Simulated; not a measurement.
# C₂H₄ClFSi: single points with varied inputs, part 2 of 2

Gaussian basis; the settings change from run to run. The steps go on from the part before.

## Step 7: BHLYP/ANO-RCC-VTZP

Options: D3(BJ) with three-body dispersion, high accuracy.

Contents of in.yaml:

```yaml
crystal:
  periodic: [false, false, false]
  atoms:
    - {symbol: F, position_ang: [-1.573997, -1.029030, 0.940048]}
    - {symbol: C, position_ang: [-0.471557, -0.240596, 0.773787]}
    - {symbol: Si, position_ang: [1.004418, -0.571264, -0.330463]}
    - {symbol: C, position_ang: [-0.419484, 0.631277, -0.454418]}
    - {symbol: Cl, position_ang: [-0.423027, 2.380959, -0.290893]}
    - {symbol: H, position_ang: [-0.219624, 0.284062, 1.694933]}
    - {symbol: H, position_ang: [2.321567, -0.145701, 0.182261]}
    - {symbol: H, position_ang: [1.003834, -1.664542, -1.322381]}
    - {symbol: H, position_ang: [-1.133631, 0.308534, -1.209976]}
basis:
  gaussian: {orbitals: ANO-RCC-VTZP}
hamiltonian: {xc: {name: BHLYP}, dispersion: d3bjatm}
accuracy: high
output: {forces: true}
```

Run with:

```bash
> dft run in.yaml --threads 4 --pin off --events-out ev --progress --plain --max-ram 10444MiB
```

What it wrote, shortened:

```text
Functional definition: BHLYP
  name "BHLYP"
  cite "Becke, J. Chem. Phys. 98, 1372 (1993) doi:10.1063/1.464304"
  cite "Becke, Phys. Rev. A 38, 3098 (1988) doi:10.1103/PhysRevA.38.3098"
  cite "Lee, Yang & Parr, Phys. Rev. B 37, 785 (1988) doi:10.1103/PhysRevB.37.785"
[...]
4035 factors; integrals over basis functions are off by at most 3.6e-9 eV
[...]
mean field -25313.66682860 eV, -930.2600977313 hartree, gradient 7.2e-8 eV, S^2 0.000000; 0 other end points of the search recorded, 0 dependent functions left out
[...]
reference -25313.66686152 eV, -930.2600989412 hartree; 28, 28 occupied and 186, 186 virtual orbitals, 4035 factors
Total energy: -25313.97444488 eV, -930.2714024213 hartree
Relativity: scalar
Atom 0 at    -1.573997    -1.029030     0.940048 Å, force     0.200965     0.180823    -0.049345 eV/Å
Atom 1 at    -0.471557    -0.240596     0.773787 Å, force     0.175485     0.070754     0.208857 eV/Å
Atom 2 at     1.004418    -0.571264    -0.330463 Å, force    -0.054663     0.020619     0.014413 eV/Å
Atom 3 at    -0.419484     0.631277    -0.454418 Å, force    -0.132118    -0.407643    -0.255387 eV/Å
Atom 4 at    -0.423027     2.380959    -0.290893 Å, force    -0.007133     0.064916     0.027040 eV/Å
Atom 5 at    -0.219624     0.284062     1.694933 Å, force    -0.164372    -0.198857    -0.318239 eV/Å
Atom 6 at     2.321567    -0.145701     0.182261 Å, force    -0.251838    -0.090017    -0.106991 eV/Å
Atom 7 at     1.003834    -1.664542    -1.322381 Å, force     0.012447     0.208578     0.200769 eV/Å
Atom 8 at    -1.133631     0.308534    -1.209976 Å, force     0.221227     0.150827     0.278884 eV/Å
Dipole moment:     0.426801    -0.244433    -0.129492 e Å
```

Run time: 3.8 min. Hardware: 4 threads, shared host; peak memory 1.7 GiB.

Largest force 0.499 eV/Å, dipole 2.44 D.

## Step 8: HF/pcseg-2

Set apart from the defaults: the search for lower states set to off.

Changes to in.yaml since step 7:

```diff
@@ -13,5 +13,5 @@
 basis:
-  gaussian: {orbitals: ANO-RCC-VTZP}
-hamiltonian: {xc: {name: BHLYP}, dispersion: d3bjatm}
-accuracy: high
+  gaussian: {orbitals: pcseg-2}
+hamiltonian: {xc: {name: HF}}
+scf: {lower_state_search: off}
 output: {forces: true}
```

Same command.

What it wrote, shortened:

```text
Functional definition: HF
  name "HF"
  cite "Fock, Z. Phys. 61, 126 (1930) doi:10.1007/BF01340294"
  parent pbe
[...]
1552 factors; their error is unknown
[...]
mean field -25196.33239698 eV, -925.9481369014 hartree, gradient 9.5e-7 eV, S^2 0.000000; 0 other end points of the search recorded, 0 dependent functions left out
[...]
reference -25196.33239698 eV, -925.9481369014 hartree; 28, 28 occupied and 186, 186 virtual orbitals, 1552 factors
Total energy: -25196.33239698 eV, -925.9481369014 hartree
Atom 0 at    -1.573997    -1.029030     0.940048 Å, force     0.484823     0.419715    -0.094289 eV/Å
Atom 1 at    -0.471557    -0.240596     0.773787 Å, force     0.025663    -0.323410     0.551186 eV/Å
Atom 2 at     1.004418    -0.571264    -0.330463 Å, force    -0.179286     0.066166     0.060632 eV/Å
Atom 3 at    -0.419484     0.631277    -0.454418 Å, force    -0.129965    -0.368833    -0.583972 eV/Å
Atom 4 at    -0.423027     2.380959    -0.290893 Å, force    -0.030413     0.179095     0.033661 eV/Å
Atom 5 at    -0.219624     0.284062     1.694933 Å, force    -0.248819    -0.240423    -0.380789 eV/Å
Atom 6 at     2.321567    -0.145701     0.182261 Å, force    -0.211032    -0.111396    -0.123187 eV/Å
Atom 7 at     1.003834    -1.664542    -1.322381 Å, force     0.054985     0.178675     0.195276 eV/Å
Atom 8 at    -1.133631     0.308534    -1.209976 Å, force     0.234043     0.200412     0.341481 eV/Å
Dipole moment:     0.476320    -0.276927    -0.143300 e Å
Checks for a lower state left out: stability, starts, cluster_reference, orbital_swaps, neighbouring_geometries, increment
```

It took 2.5 s on 4 threads, shared host; peak memory 0.61 GiB.

Largest force 0.703 eV/Å, dipole 2.73 D.

## Step 9: BLYP/cc-pVTZ

This run has a grid of angular degree 47, finite nuclei, the search for lower states set to full.

Changes to in.yaml since step 8:

```diff
@@ -13,5 +13,5 @@
 basis:
-  gaussian: {orbitals: pcseg-2}
-hamiltonian: {xc: {name: HF}}
-scf: {lower_state_search: off}
+  gaussian: {orbitals: cc-pVTZ, final_grid: {core_spheres: 20, valence_spheres: 16, degree: 47}, nuclear_model: gaussian}
+hamiltonian: {xc: {name: BLYP}}
+scf: {lower_state_search: full}
 output: {forces: true}
```

The command is unchanged.

What it wrote, shortened:

```text
Functional definition: BLYP
  name "BLYP"
  cite "Becke, Phys. Rev. A 38, 3098 (1988) doi:10.1103/PhysRevA.38.3098"
  cite "Lee, Yang & Parr, Phys. Rev. B 37, 785 (1988) doi:10.1103/PhysRevB.37.785"
[...]
1262 factors; their error is unknown
[...]
mean field -25255.74900262 eV, -928.1316568846 hartree, gradient 1.2e-5 eV, S^2 0.000000; 0 other end points of the search recorded, 0 dependent functions left out
[...]
reference -25255.74934777 eV, -928.1316695689 hartree; 28, 28 occupied and 186, 186 virtual orbitals, 1262 factors
Total energy: -25255.74934777 eV, -928.1316695689 hartree
Atom 0 at    -1.573997    -1.029030     0.940048 Å, force    -0.840446    -0.638205     0.165962 eV/Å
Atom 1 at    -0.471557    -0.240596     0.773787 Å, force     0.339291     0.381697     0.296127 eV/Å
Atom 2 at     1.004418    -0.571264    -0.330463 Å, force     0.658448    -0.371260    -0.211379 eV/Å
Atom 3 at    -0.419484     0.631277    -0.454418 Å, force    -0.221198    -0.363973    -0.292222 eV/Å
Atom 4 at    -0.423027     2.380959    -0.290893 Å, force    -0.023239     1.012835     0.039626 eV/Å
Atom 5 at    -0.219624     0.284062     1.694933 Å, force     0.042049     0.060770     0.142530 eV/Å
Atom 6 at     2.321567    -0.145701     0.182261 Å, force     0.113230     0.020542     0.023176 eV/Å
Atom 7 at     1.003834    -1.664542    -1.322381 Å, force     0.017906    -0.081924    -0.077828 eV/Å
Atom 8 at    -1.133631     0.308534    -1.209976 Å, force    -0.086041    -0.020482    -0.085992 eV/Å
Dipole moment:     0.308672    -0.216470    -0.091070 e Å
```

It took 3.3 s on 4 threads, shared host.

Largest force 1.068 eV/Å, dipole 1.86 D.

## Step 10: HSE06/cc-pVTZ-DK

This run has D3(BJ) with three-body dispersion.

Changes to in.yaml since step 9:

```diff
@@ -13,5 +13,4 @@
 basis:
-  gaussian: {orbitals: cc-pVTZ, final_grid: {core_spheres: 20, valence_spheres: 16, degree: 47}, nuclear_model: gaussian}
-hamiltonian: {xc: {name: BLYP}}
-scf: {lower_state_search: full}
+  gaussian: {orbitals: cc-pVTZ-DK}
+hamiltonian: {xc: {name: HSE06}, dispersion: d3bjatm}
 output: {forces: true}
```

Launched as before.

What it wrote, shortened:

```text
Functional definition: HSE06
  name "HSE06"
  cite "Heyd, Scuseria & Ernzerhof, J. Chem. Phys. 118, 8207 (2003) doi:10.1063/1.1564060"
  cite "Krukau, Vydrov, Izmaylov & Scuseria, J. Chem. Phys. 125, 224106 (2006) doi:10.1063/1.2404663"
  cite "Heyd & Scuseria, J. Chem. Phys. 120, 7274 (2004) doi:10.1063/1.1668634"
  cite "Ernzerhof & Perdew, J. Chem. Phys. 109, 3313 (1998) doi:10.1063/1.476928"
  cite "Perdew, Burke & Ernzerhof, Phys. Rev. Lett. 77, 3865 (1996) doi:10.1103/PhysRevLett.77.3865"
  parent pbe
[...]
  # The whole range is PBE's own exchange, as in plane waves. The composition of these papers is wPBEh.
[...]
1325 factors; their error is unknown
103 factors; integrals over basis functions are off by at most 4.4e-7 eV
[...]
Total energy: -25302.55473275 eV, -929.8517357408 hartree
Relativity: scalar
Atom 0 at    -1.573997    -1.029030     0.940048 Å, force     0.037964     0.010678    -0.011146 eV/Å
Atom 1 at    -0.471557    -0.240596     0.773787 Å, force    -0.123642     0.033225     0.069712 eV/Å
Atom 2 at     1.004418    -0.571264    -0.330463 Å, force     0.125084    -0.076628    -0.031077 eV/Å
Atom 3 at    -0.419484     0.631277    -0.454418 Å, force    -0.094310    -0.103369    -0.015326 eV/Å
Atom 4 at    -0.423027     2.380959    -0.290893 Å, force    -0.002505     0.143435     0.003759 eV/Å
Atom 5 at    -0.219624     0.284062     1.694933 Å, force     0.003809    -0.010617    -0.024817 eV/Å
Atom 6 at     2.321567    -0.145701     0.182261 Å, force     0.037857     0.011482     0.014685 eV/Å
Atom 7 at     1.003834    -1.664542    -1.322381 Å, force    -0.002193    -0.024825    -0.031619 eV/Å
Atom 8 at    -1.133631     0.308534    -1.209976 Å, force     0.017936     0.016618     0.025829 eV/Å
Dipole moment:     0.342387    -0.227276    -0.100926 e Å
```

Wall time 4.1 s (4 threads, shared host); peak memory 0.64 GiB.

Largest force 0.150 eV/Å, dipole 2.03 D.

## Step 11: All runs side by side

```
             level  charge  multiplicity  geometry  functions  energy (eV)     time
  HSE06/def2-TZVPP       0             1   relaxed        233   -25244.282    4.5 s
  r2SCAN/6-31++G**       1             2   relaxed        127   -25240.750    3.8 s
  SPW92/def2-TZVPD       0             1    shaken        239   -25145.245      2 s
r2SCAN/aug-pcseg-2       0             1    shaken        330   -25252.711      6 s
  LC-wPBE/def2-SVP       0             1   relaxed         98   -25235.616    1.1 s
BHLYP/ANO-RCC-VTZP       0             1   relaxed        214   -25313.974  3.8 min
        HF/pcseg-2       0             1   relaxed        214   -25196.332    2.5 s
      BLYP/cc-pVTZ       0             1   relaxed        214   -25255.749    3.3 s
  HSE06/cc-pVTZ-DK       0             1   relaxed        214   -25302.555    4.1 s
```

## Step 12: What came out

This closing draws on all 2 parts.

```
                                         quantity                        value
                                             runs                            9
                                         quickest      LC-wPBE/def2-SVP, 1.1 s
                                          slowest  BHLYP/ANO-RCC-VTZP, 3.8 min
spread of total energies, same state and geometry                     117.6 eV
                  dipole, same state and geometry               1.86 to 2.73 D
```

In words: BHLYP/ANO-RCC-VTZP took 216 times as long as LC-wPBE/def2-SVP. The jobs differ in tasks and options as well as level. The totals spread over 118 eV; they can't be compared across methods or bases. Some of these runs are scalar-relativistic and others not, which shifts the totals of all-electron atoms past neon by eV; core potentials, where a basis has them, take the core out of the total altogether. At the PBE0-D4/def2-TZVP geometry and in the same state, runs without warnings or point charges leave forces up to 1.07 eV/Å (BLYP/cc-pVTZ), against 9.9 eV/Å where the atoms were moved. At that geometry and state the dipole changes by 47 % between the lowest and highest value.
